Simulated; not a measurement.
**Pa under changes of volume**

One of the cells (25.441 Å³/atom); the others are scaled copies at fixed shape and fractional positions:

```
Pa
1.0
    -1.97550    1.97550    1.62972
     1.97550   -1.97550    1.62972
     1.97550    1.97550   -1.62972
Pa
1
Direct
  0.00000 0.00000 0.00000
```

| Quantity | Value |
| --- | --- |
| Program | unnamed code |
| Functional | LDA |
| Potentials or basis | built-in PAW |
| Cutoff | 420 eV (not typed: the program's choice for these potentials) |
| k mesh | 11 × 11 × 11 |
| Occupations | fermi-dirac, width 0.05 eV |
| Spin | no spin polarisation |

| volume (Å³/atom) | energy over the lowest point (meV/atom) | pressure (GPa) |
| --- | --- | --- |
| 23.944 | 0.00 | -4.4 |
| 24.443 | 16.95 | -6.3 |
| 24.942 | 39.56 | -8.1 |
| 25.441 | 67.39 | -9.7 |
| 25.939 | 99.97 | -11.1 |
| 26.438 | ? | ? |

Problem. What does the run at 26.438 Å³/atom give?

Solution. Energy over the lowest point 136.85 meV/atom; pressure -12.4 GPa.

Worked out: A Birch-Murnaghan fit of order 3 (a polynomial in V^(-2/3)) to the other rows has no minimum within the range. It gives 137.05 meV/atom at 26.438 Å³/atom, against the run's 136.85, and -dE/dV = -12.6 GPa, against -12.4.

Energies are extrapolated to zero smearing.

Caveats: the PAW data sets come from PBE, with cores solved anew for the run's functional, which leaves a small shift of forces and pressure.

Cost: 6 timed runs behind this (LDA single point) took 1.6 to 2.3 s of wall time each (median 1.7 s), on 2 threads of Arm Neoverse V1. Launch command: `dft run input.yaml --threads 2 --pin off --max-ram 5632MiB --backend cpu --events-out ev --progress --plain --runs-dir out`. The hosts were shared, so the times are rough. The program was a development build.
